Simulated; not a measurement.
# CH₅AlOS: one molecule under many settings

Aim: run CH₅AlOS under a spread of inputs, and see what each costs and gives.

Method: the settings change from run to run; program: unnamed code, Gaussian basis.

## (1) The relaxed structure

An earlier PBE0-D4 in a triple-zeta def2 set relaxation fixed the geometry.

SMILES `[OH][AlH][CH2]S`, 9 atoms, charge 0, spin multiplicity 1.

Atoms are counted from 1 here; the program's logs count them from 0.

Bond lengths: O1–Al2 1.692 Å, O1–H5 0.957 Å, Al2–C3 1.965 Å, Al2–H6 1.577 Å, C3–S4 1.801 Å, C3–H7 1.095 Å, C3–H8 1.095 Å, S4–H9 1.345 Å. Angles: Al2–O1–H5 123.5°, O1–Al2–C3 120.8°, O1–Al2–H6 117.3°, C3–Al2–H6 121.9°, Al2–C3–S4 109.9°, Al2–C3–H7 108.9°, Al2–C3–H8 108.8°, S4–C3–H7 110.9°, S4–C3–H8 110.9°, H7–C3–H8 107.4°, C3–S4–H9 99.9°.

## (2) PBE-QIDH/def2-TZVPD

This run has multiplicity 3, atoms shaken by 0.03 Å.

Input file in.yaml:

```yaml
crystal:
  periodic: [false, false, false]
  atoms:
    - {symbol: O, position_ang: [-0.512470, 2.229872, -0.267875]}
    - {symbol: Al, position_ang: [-0.171240, 0.979220, 0.780319]}
    - {symbol: C, position_ang: [0.179467, -0.861100, 0.280262]}
    - {symbol: S, position_ang: [0.103559, -0.955353, -1.560355]}
    - {symbol: H, position_ang: [-0.503420, 2.068748, -1.231994]}
    - {symbol: H, position_ang: [-0.083815, 1.352776, 2.352473]}
    - {symbol: H, position_ang: [1.213590, -1.195347, 0.578049]}
    - {symbol: H, position_ang: [-0.516944, -1.562254, 0.712147]}
    - {symbol: H, position_ang: [0.378458, -2.278802, -1.768454]}
basis:
  gaussian: {orbitals: def2-TZVPD}
magnetization: {spin_polarized: true, initial_magnetization: 2}
hamiltonian: {xc: {name: PBE-QIDH}}
```

Run with:

```sh
> dft run in.yaml --threads 2 --pin off --events-out ev --progress --plain --max-ram 4352MiB
```

The program printed:

```text
Functional definition: PBE-QIDH
  name "PBE-QIDH"
  cite "Brémond, Sancho-García, Pérez-Jiménez & Adamo, J. Chem. Phys. 141, 031101 (2014) doi:10.1063/1.4890314"
  cite "Perdew, Burke & Ernzerhof, Phys. Rev. Lett. 77, 3865 (1996) doi:10.1103/PhysRevLett.77.3865"
  parameter a = 3^(-1/3)
  parameter c = 1/3
  exchange = (1 - a)*pbe_x + a*exact_x
  correlation = (1 - c)*pbe_c + c*(mp2_os + mp2_ss)
1409 factors; integrals over basis functions are off by at most 1.2e-3 eV
mean field evaluation 1: about -20566.0137 eV, gradient 4.0e1 eV
mean field evaluation 2: about -20566.0851 eV, gradient 4.0e1 eV
mean field evaluation 4: about -20572.0458 eV, gradient 1.5e1 eV
mean field evaluation 8: about -20573.5977 eV, gradient 9.8e-1 eV
mean field evaluation 16: about -20573.7017 eV, gradient 1.2e-1 eV
mean field evaluation 32: about -20573.7065 eV, gradient 8.0e-4 eV
mean field evaluation 64: about -20572.6670 eV, gradient 5.7e0 eV
mean field -20573.70646224 eV, -756.0697671282 hartree, gradient 7.1e-6 eV, S^2 2.016734; 7 other end points of the search recorded, 0 dependent functions left out
12 core orbitals not correlated: weight in the atoms' cores, before any rotation towards them, 1.000 or more for the frozen orbitals, at most 0.000 for the correlated occupied ones
reference -20573.70648754 eV, -756.0697680581 hartree; 13, 11 occupied and 186, 188 virtual orbitals, 1409 factors
second order -19.99483637 eV of doubles, -0.00000000 eV of singles
Total energy: -20580.37143300 eV, -756.3147002860 hartree
```

It took 58 s on 2 threads of Arm Neoverse V1, shared host; peak memory 0.86 GiB.

⟨S²⟩ 2.017.

## (3) wB97/def2-mTZVPP

Input file in.yaml:

```yaml
crystal:
  periodic: [false, false, false]
  atoms:
    - {symbol: O, position_ang: [-0.467436, 2.218240, -0.265292]}
    - {symbol: Al, position_ang: [-0.132858, 0.987370, 0.845889]}
    - {symbol: C, position_ang: [0.200242, -0.852724, 0.241286]}
    - {symbol: S, position_ang: [0.102044, -0.933671, -1.555398]}
    - {symbol: H, position_ang: [-0.508968, 2.078742, -1.210738]}
    - {symbol: H, position_ang: [-0.102215, 1.381388, 2.372482]}
    - {symbol: H, position_ang: [1.187688, -1.168156, 0.593283]}
    - {symbol: H, position_ang: [-0.539284, -1.515048, 0.702857]}
    - {symbol: H, position_ang: [0.349186, -2.242440, -1.741469]}
basis:
  gaussian: {orbitals: def2-mTZVPP}
hamiltonian: {xc: {name: wB97}}
output: {forces: true}
```

Launched as before.

The program printed:

```text
Functional definition: wB97
  name "wB97"
  cite "Chai & Head-Gordon, J. Chem. Phys. 128, 084106 (2008) doi:10.1063/1.2834918"
  cite "Becke, J. Chem. Phys. 107, 8554 (1997) doi:10.1063/1.475007"
  parameter omega = 0.4/bohr
  parameter cx1 = 1.13116
  parameter cx2 = -2.74915
  parameter cx3 = 12.0900
  parameter cx4 = -5.71642
  parameter css1 = -2.55352
  parameter css2 = 11.8926
  parameter css3 = -26.9452
  parameter css4 = 17.0927
  parameter cos1 = 3.99051
  parameter cos2 = -17.0066
  parameter cos3 = 1.07292
  parameter cos4 = 8.88211
  # The coefficients of nought are those of the uniform gas.
  exchange = spin_sum(e_x_unif_sr(omega)*poly(b97_u_x, 1, cx1, cx2, cx3, cx4)) + exact_x_lr(omega)
  correlation = spin_sum(e_c_pw_same_spin*poly(b97_u_same, 1, css1, css2, css3, css4))
      + integral(e_c_pw_opposite_spin*poly(b97_u_opposite, 1, cos1, cos2, cos3, cos4))
1104 factors; their error is unknown
396 factors; integrals over basis functions are off by at most 2.1e-5 eV
mean field evaluation 1: about -20594.5820 eV, gradient 5.4e1 eV
mean field evaluation 2: about -20593.9317 eV, gradient 6.1e1 eV
mean field evaluation 4: about -20599.8216 eV, gradient 2.1e0 eV
mean field evaluation 8: about -20599.8366 eV, gradient 2.2e-2 eV
mean field evaluation 16: about -20599.8068 eV, gradient 1.6e-5 eV
mean field -20599.80680050 eV, -757.0289368679 hartree, gradient 1.6e-5 eV, S^2 0.000000; 0 other end points of the search recorded, 0 dependent functions left out
the calculation of the forces begins
reference -20599.80678943 eV, -757.0289364611 hartree; 24, 24 occupied and 93, 93 virtual orbitals, 1104 factors
Total energy: -20599.80678943 eV, -757.0289364611 hartree
Atom 0 at    -0.467436     2.218240    -0.265292 Å, force    -0.057060     0.213909    -0.175329 eV/Å
Atom 1 at    -0.132858     0.987370     0.845889 Å, force     0.071808    -0.200548     0.408081 eV/Å
Atom 2 at     0.200242    -0.852724     0.241286 Å, force    -0.010270     0.101568     0.172153 eV/Å
Atom 3 at     0.102044    -0.933671    -1.555398 Å, force     0.017464    -0.147867    -0.187078 eV/Å
Atom 4 at    -0.508968     2.078742    -1.210738 Å, force    -0.015166     0.033114    -0.115062 eV/Å
Atom 5 at    -0.102215     1.381388     2.372482 Å, force    -0.002500    -0.021164    -0.091798 eV/Å
Atom 6 at     1.187688    -1.168156     0.593283 Å, force     0.021424    -0.045024    -0.015927 eV/Å
Atom 7 at    -0.539284    -1.515048     0.702857 Å, force    -0.003853    -0.050436    -0.014442 eV/Å
Atom 8 at     0.349186    -2.242440    -1.741469 Å, force    -0.021846     0.116448     0.019404 eV/Å
Dipole moment:     0.079866    -0.371615     0.111600 e Å
```

It took 5.5 s on 2 threads of Arm Neoverse V1, shared host.

Largest force 0.460 eV/Å, dipole 1.90 D.

## (4) BHLYP/aug-cc-pVTZ

Set apart from the defaults: density fitting with def2-universal-jkfit, high accuracy.

Changes to in.yaml since step 3:

```diff
@@ -13,4 +13,5 @@
 basis:
-  gaussian: {orbitals: def2-mTZVPP}
-hamiltonian: {xc: {name: wB97}}
+  gaussian: {orbitals: aug-cc-pVTZ, fitting: {mean_field: def2-universal-jkfit}}
+hamiltonian: {xc: {name: BHLYP}}
+accuracy: high
 output: {forces: true}
```

The command is unchanged.

The program printed:

```text
Functional definition: BHLYP
  name "BHLYP"
  cite "Becke, J. Chem. Phys. 98, 1372 (1993) doi:10.1063/1.464304"
  cite "Becke, Phys. Rev. A 38, 3098 (1988) doi:10.1103/PhysRevA.38.3098"
  cite "Lee, Yang & Parr, Phys. Rev. B 37, 785 (1988) doi:10.1103/PhysRevB.37.785"
  parameter a = 0.5
  exchange = (1 - a)*b88_x + a*exact_x
  correlation = lyp_c
498 factors; integrals over basis functions are off by at most 1.1e0 eV
mean field evaluation 1: about -20591.5415 eV, gradient 6.6e1 eV
mean field evaluation 2: about -20587.5148 eV, gradient 8.0e1 eV
mean field evaluation 4: about -20599.5891 eV, gradient 3.8e0 eV
mean field evaluation 8: about -20599.6223 eV, gradient 2.6e-2 eV
mean field evaluation 16: about -20599.6223 eV, gradient 1.3e-6 eV
mean field -20599.62225211 eV, -757.0221548397 hartree, gradient 2.6e-8 eV, S^2 0.000000; 0 other end points of the search recorded, 0 dependent functions left out
the calculation of the forces begins
reference -20599.62228621 eV, -757.0221560929 hartree; 24, 24 occupied and 283, 283 virtual orbitals, 498 factors
Total energy: -20599.62228621 eV, -757.0221560929 hartree
Atom 0 at    -0.467436     2.218240    -0.265292 Å, force     0.003935    -0.194007    -0.478485 eV/Å
Atom 1 at    -0.132858     0.987370     0.845889 Å, force    -0.004755     0.090290     0.185514 eV/Å
Atom 2 at     0.200242    -0.852724     0.241286 Å, force     0.052108    -0.129682     0.417719 eV/Å
Atom 3 at     0.102044    -0.933671    -1.555398 Å, force     0.060374    -0.356040    -0.163581 eV/Å
Atom 4 at    -0.508968     2.078742    -1.210738 Å, force     0.011129     0.129032     0.504585 eV/Å
Atom 5 at    -0.102215     1.381388     2.372482 Å, force    -0.002263    -0.051777    -0.175167 eV/Å
Atom 6 at     1.187688    -1.168156     0.593283 Å, force    -0.318344     0.076807    -0.126894 eV/Å
Atom 7 at    -0.539284    -1.515048     0.702857 Å, force     0.246407     0.189653    -0.162656 eV/Å
Atom 8 at     0.349186    -2.242440    -1.741469 Å, force    -0.048591     0.245723    -0.001035 eV/Å
Dipole moment:     0.081828    -0.380753     0.108419 e Å
```

It took 17 s on 2 threads of Arm Neoverse V1, shared host; peak memory 0.52 GiB.

Largest force 0.521 eV/Å, dipole 1.94 D.

## (5) MP2/def2-SVPD

Changes to in.yaml since step 4:

```diff
@@ -13,5 +13,5 @@
 basis:
-  gaussian: {orbitals: aug-cc-pVTZ, fitting: {mean_field: def2-universal-jkfit}}
-hamiltonian: {xc: {name: BHLYP}}
-accuracy: high
+  gaussian: {orbitals: def2-SVPD}
+hamiltonian: {xc: {name: HF}}
+correlation: {method: mp2}
 output: {forces: true}
```

Same command.

The program printed:

```text
Functional definition: HF
  name "HF"
  cite "Fock, Z. Phys. 61, 126 (1930) doi:10.1007/BF01340294"
  parent pbe
  exchange = exact_x
  correlation = 0
1279 factors; integrals over basis functions are off by at most 1.1e-3 eV
mean field evaluation 1: about -20537.1831 eV, gradient 4.1e1 eV
mean field evaluation 2: about -20537.3107 eV, gradient 4.1e1 eV
mean field evaluation 4: about -20540.8969 eV, gradient 3.4e0 eV
mean field evaluation 8: about -20540.9490 eV, gradient 2.5e-1 eV
mean field -20540.94931737 eV, -754.8659642579 hartree, gradient 3.9e-6 eV, S^2 0.000000; 0 other end points of the search recorded, 0 dependent functions left out
12 core orbitals not correlated: weight in the atoms' cores, before any rotation towards them, 1.000 or more for the frozen orbitals, at most 0.000 for the correlated occupied ones
reference -20540.94931737 eV, -754.8659642579 hartree; 12, 12 occupied and 110, 110 virtual orbitals, 1279 factors
second order -15.22856444 eV of doubles, -0.00000000 eV of singles
the calculation of the forces begins
mean field evaluation 16: about -20540.9493 eV, gradient 3.9e-6 eV
Total energy: -20556.17788182 eV, -755.4256036789 hartree
Atom 0 at    -0.467436     2.218240    -0.265292 Å, force    -0.179047     0.729474    -0.394658 eV/Å
Atom 1 at    -0.132858     0.987370     0.845889 Å, force     0.165659    -0.464426     0.953346 eV/Å
Atom 2 at     0.200242    -0.852724     0.241286 Å, force    -0.006738     0.074949     0.135309 eV/Å
Atom 3 at     0.102044    -0.933671    -1.555398 Å, force    -0.023580    -0.031721    -0.472200 eV/Å
Atom 4 at    -0.508968     2.078742    -1.210738 Å, force    -0.031875     0.023351    -0.369448 eV/Å
Atom 5 at    -0.102215     1.381388     2.372482 Å, force     0.000314    -0.021951    -0.056185 eV/Å
Atom 6 at     1.187688    -1.168156     0.593283 Å, force     0.237731    -0.098945     0.088506 eV/Å
Atom 7 at    -0.539284    -1.515048     0.702857 Å, force    -0.168452    -0.180826     0.114425 eV/Å
Atom 8 at     0.349186    -2.242440    -1.741469 Å, force     0.005988    -0.029904     0.000905 eV/Å
Dipole moment:     0.079240    -0.374337     0.091105 e Å
```

It took 4.7 s on 2 threads of Arm Neoverse V1, shared host; peak memory 0.44 GiB.

Largest force 1.073 eV/Å, dipole 1.89 D.

## (6) B2GP-PLYP/cc-pVTZ-DK

This run has atoms shaken by 0.08 Å, high accuracy.

Input file in.yaml:

```yaml
crystal:
  periodic: [false, false, false]
  atoms:
    - {symbol: O, position_ang: [-0.368259, 2.092885, -0.239012]}
    - {symbol: Al, position_ang: [0.004233, 0.990630, 0.775761]}
    - {symbol: C, position_ang: [0.104129, -0.972348, 0.383684]}
    - {symbol: S, position_ang: [0.139490, -0.953140, -1.514176]}
    - {symbol: H, position_ang: [-0.443777, 2.210877, -1.127111]}
    - {symbol: H, position_ang: [-0.048215, 1.173827, 2.400302]}
    - {symbol: H, position_ang: [1.224114, -1.167391, 0.564724]}
    - {symbol: H, position_ang: [-0.595068, -1.517140, 0.713657]}
    - {symbol: H, position_ang: [0.355552, -2.334584, -1.777803]}
basis:
  gaussian: {orbitals: cc-pVTZ-DK}
hamiltonian: {xc: {name: B2GP-PLYP}}
accuracy: high
output: {forces: true}
```

Launched as before.

The program printed:

```text
Functional definition: B2GP-PLYP
  name "B2GP-PLYP"
  cite "Karton, Tarnopolsky, Lamère, Schatz & Martin, J. Phys. Chem. A 112, 12868 (2008) doi:10.1021/jp801805p"
  cite "Becke, Phys. Rev. A 38, 3098 (1988) doi:10.1103/PhysRevA.38.3098"
  cite "Lee, Yang & Parr, Phys. Rev. B 37, 785 (1988) doi:10.1103/PhysRevB.37.785"
  parameter a = 0.65
  parameter c = 0.36
  exchange = (1 - a)*b88_x + a*exact_x
  correlation = (1 - c)*lyp_c + c*(mp2_os + mp2_ss)
3480 factors; integrals over basis functions are off by at most 4.0e-9 eV
mean field evaluation 1: about -20617.7226 eV, gradient 5.6e1 eV
mean field evaluation 2: about -20617.8586 eV, gradient 5.6e1 eV
mean field evaluation 4: about -20623.5461 eV, gradient 3.9e0 eV
mean field evaluation 8: about -20623.5892 eV, gradient 4.3e-1 eV
mean field evaluation 16: about -20623.5898 eV, gradient 1.8e-4 eV
mean field -20623.58979435 eV, -757.9029457713 hartree, gradient 4.5e-8 eV, S^2 0.000000; 0 other end points of the search recorded, 0 dependent functions left out
12 core orbitals not correlated: weight in the atoms' cores, before any rotation towards them, 1.000 or more for the frozen orbitals, at most 0.000 for the correlated occupied ones
reference -20623.58981500 eV, -757.9029465299 hartree; 12, 12 occupied and 174, 174 virtual orbitals, 3480 factors
second order -21.06270571 eV of doubles, -0.00000000 eV of singles
the calculation of the forces begins
Total energy: -20631.17238905 eV, -758.1816009868 hartree
Relativity: scalar
Atom 0 at    -0.368259     2.092885    -0.239012 Å, force    -0.790528     3.673802    -0.533255 eV/Å
Atom 1 at     0.004233     0.990630     0.775761 Å, force     0.491184    -4.884570     5.105935 eV/Å
Atom 2 at     0.104129    -0.972348     0.383684 Å, force     7.612525     5.456655    -4.544281 eV/Å
Atom 3 at     0.139490    -0.953140    -1.514176 Å, force    -0.191017    -1.909173     0.340393 eV/Å
Atom 4 at    -0.443777     2.210877    -1.127111 Å, force    -0.317462     0.533573    -3.317966 eV/Å
Atom 5 at    -0.048215     1.173827     2.400302 Å, force     0.241018     0.374993    -0.752913 eV/Å
Atom 6 at     1.224114    -1.167391     0.564724 Å, force    -2.114369    -0.503635     0.595770 eV/Å
Atom 7 at    -0.595068    -1.517140     0.713657 Å, force    -4.728587    -4.446204     2.762999 eV/Å
Atom 8 at     0.355552    -2.334584    -1.777803 Å, force    -0.202764     1.704558     0.343319 eV/Å
Dipole moment:     0.131380    -0.030161    -0.068572 e Å
```

Wall time 66 s (2 threads of Arm Neoverse V1, shared host); peak memory 1.1 GiB.

Largest force 10.410 eV/Å, dipole 0.73 D.

## (7) RPA/def2-SVP

Set apart from the defaults: charge -1, multiplicity 2, coordinates scaled by 0.96, correlated electrons set to outside_noble_gas.

Input file in.yaml:

```yaml
crystal:
  periodic: [false, false, false]
  atoms:
    - {symbol: O, position_ang: [-0.448738, 2.129510, -0.254681]}
    - {symbol: Al, position_ang: [-0.127543, 0.947875, 0.812053]}
    - {symbol: C, position_ang: [0.192233, -0.818615, 0.231634]}
    - {symbol: S, position_ang: [0.097962, -0.896325, -1.493182]}
    - {symbol: H, position_ang: [-0.488609, 1.995593, -1.162308]}
    - {symbol: H, position_ang: [-0.098127, 1.326132, 2.277582]}
    - {symbol: H, position_ang: [1.140181, -1.121430, 0.569552]}
    - {symbol: H, position_ang: [-0.517713, -1.454446, 0.674743]}
    - {symbol: H, position_ang: [0.335219, -2.152742, -1.671810]}
basis:
  gaussian: {orbitals: def2-SVP}
total_charge: -1
magnetization: {spin_polarized: true, initial_magnetization: 1}
hamiltonian: {xc: {name: HF}}
correlation: {method: rpa, electrons: outside_noble_gas}
```

Same command.

The program printed:

```text
Functional definition: HF
  name "HF"
  cite "Fock, Z. Phys. 61, 126 (1930) doi:10.1007/BF01340294"
  parent pbe
  exchange = exact_x
  correlation = 0
853 factors; integrals over basis functions are off by at most 1.4e-3 eV
mean field evaluation 1: about -20534.5866 eV, gradient 1.9e1 eV
mean field evaluation 2: about -20534.5975 eV, gradient 1.9e1 eV
mean field evaluation 4: about -20536.8717 eV, gradient 2.6e0 eV
mean field evaluation 8: about -20536.9733 eV, gradient 2.4e-1 eV
mean field evaluation 16: about -20537.8997 eV, gradient 4.5e-1 eV
mean field evaluation 32: about -20537.8885 eV, gradient 1.6e-1 eV
mean field -20537.89097634 eV, -754.7535722980 hartree, gradient 1.9e-6 eV, S^2 0.764101; 5 other end points of the search recorded, 0 dependent functions left out
12 core orbitals not correlated: weight in the atoms' cores, before any rotation towards them, 1.000 or more for the frozen orbitals, at most 0.000 for the correlated occupied ones
reference -20537.89097634 eV, -754.7535722980 hartree; 13, 12 occupied and 64, 65 virtual orbitals, 853 factors
Total energy: -20554.89038160 eV, -755.3782889186 hartree
```

Run time: 3.1 s. Hardware: 2 threads of Arm Neoverse V1, shared host.

⟨S²⟩ 0.764.

## (8) B97M-V/cc-pVTZ

Options: multiplicity 3, coordinates scaled by 1.05.

Input file in.yaml:

```yaml
crystal:
  periodic: [false, false, false]
  atoms:
    - {symbol: O, position_ang: [-0.490807, 2.329152, -0.278557]}
    - {symbol: Al, position_ang: [-0.139501, 1.036738, 0.888183]}
    - {symbol: C, position_ang: [0.210255, -0.895360, 0.253350]}
    - {symbol: S, position_ang: [0.107146, -0.980355, -1.633168]}
    - {symbol: H, position_ang: [-0.534416, 2.182679, -1.271274]}
    - {symbol: H, position_ang: [-0.107326, 1.450457, 2.491106]}
    - {symbol: H, position_ang: [1.247073, -1.226564, 0.622947]}
    - {symbol: H, position_ang: [-0.566249, -1.590801, 0.738000]}
    - {symbol: H, position_ang: [0.366646, -2.354562, -1.828543]}
basis:
  gaussian: {orbitals: cc-pVTZ}
magnetization: {spin_polarized: true, initial_magnetization: 2}
hamiltonian: {xc: {name: B97M-V}}
output: {forces: true}
```

The command is unchanged.

The program printed:

```text
Functional definition: B97M-V
  name "B97M-V"
  cite "Mardirossian & Head-Gordon, J. Chem. Phys. 142, 074111 (2015) doi:10.1063/1.4907719"
  cite "Becke, J. Chem. Phys. 107, 8554 (1997) doi:10.1063/1.475007"
  cite "Vydrov & Van Voorhis, J. Chem. Phys. 133, 244103 (2010) doi:10.1063/1.3521275"
  # Of w^i u^j: cxij and so on, Table III.
  parameter cx00 = 1.000
  parameter cx01 = 1.308
  parameter cx02 = 1.901
  parameter cx10 = 0.416
  parameter cx11 = 3.070
  parameter css00 = 1.000
  parameter css02 = -1.855
  parameter css10 = -5.668
  parameter css32 = -20.497
  parameter css42 = -20.364
  parameter cos00 = 1.000
  parameter cos01 = 1.573
  parameter cos03 = -6.298
  parameter cos10 = 2.535
  parameter cos32 = -6.427
  parameter b = 6.0
  parameter c = 0.01
  gx(w, u) = cx00 + cx01*u + cx02*u^2 + (cx10 + cx11*u)*w
  gss(w, u) = css00 + css02*u^2 + css10*w + (css32*w^3 + css42*w^4)*u^2
  gos(w, u) = cos00 + cos01*u + cos03*u^3 + cos10*w + cos32*w^3*u^2
  exchange = spin_sum(e_x_unif_s*gx(b97_w, b97_u_x))
  correlation = spin_sum(e_c_pw_mod_same_spin*gss(b97_w, b97_u_same))
      + integral(e_c_pw_mod_opposite_spin*gos(b97_w_opposite, b97_u_opposite)) + vv10(b, c)
1172 factors; their error is unknown
mean field evaluation 1: about -20578.1903 eV, gradient 5.6e1 eV
mean field evaluation 2: about -20502.0808 eV, gradient 1.2e2 eV
mean field evaluation 4: about -20579.7197 eV, gradient 3.0e1 eV
mean field evaluation 8: about -20591.1014 eV, gradient 2.0e0 eV
mean field evaluation 16: about -20591.1040 eV, gradient 2.9e-2 eV
mean field evaluation 32: about -20589.1164 eV, gradient 1.0e1 eV
mean field evaluation 64: about -20590.7503 eV, gradient 1.8e-1 eV
mean field -20591.10402413 eV, -756.7091157351 hartree, gradient 7.6e-6 eV, S^2 2.006191; 6 other end points of the search recorded, 0 dependent functions left out
the calculation of the forces begins
reference -20591.10409760 eV, -756.7091184352 hartree; 25, 23 occupied and 173, 175 virtual orbitals, 1172 factors
Total energy: -20591.10409760 eV, -756.7091184352 hartree
Atom 0 at    -0.490807     2.329152    -0.278557 Å, force     0.191170    -1.220722    -0.710050 eV/Å
Atom 1 at    -0.139501     1.036738     0.888183 Å, force    -0.210678     0.693592    -1.056562 eV/Å
Atom 2 at     0.210255    -0.895360     0.253350 Å, force     0.134071    -0.379542     1.040787 eV/Å
Atom 3 at     0.107146    -0.980355    -1.633168 Å, force    -0.428838     2.002728    -0.589067 eV/Å
Atom 4 at    -0.534416     2.182679    -1.271274 Å, force     0.167910     0.008249     2.250293 eV/Å
Atom 5 at    -0.107326     1.450457     2.491106 Å, force    -0.026167    -0.198333    -0.893217 eV/Å
Atom 6 at     1.247073    -1.226564     0.622947 Å, force    -1.089754    -0.056726    -0.541088 eV/Å
Atom 7 at    -0.566249    -1.590801     0.738000 Å, force     0.953607     0.346585    -0.667558 eV/Å
Atom 8 at     0.366646    -2.354562    -1.828543 Å, force     0.308680    -1.195830     1.166462 eV/Å
Dipole moment:     0.059481    -0.380854    -0.250171 e Å
```

Wall time 58 s (2 threads of Arm Neoverse V1, shared host); peak memory 0.54 GiB.

Largest force 2.257 eV/Å, dipole 2.21 D, ⟨S²⟩ 2.006.

[end of part 1 of 2]
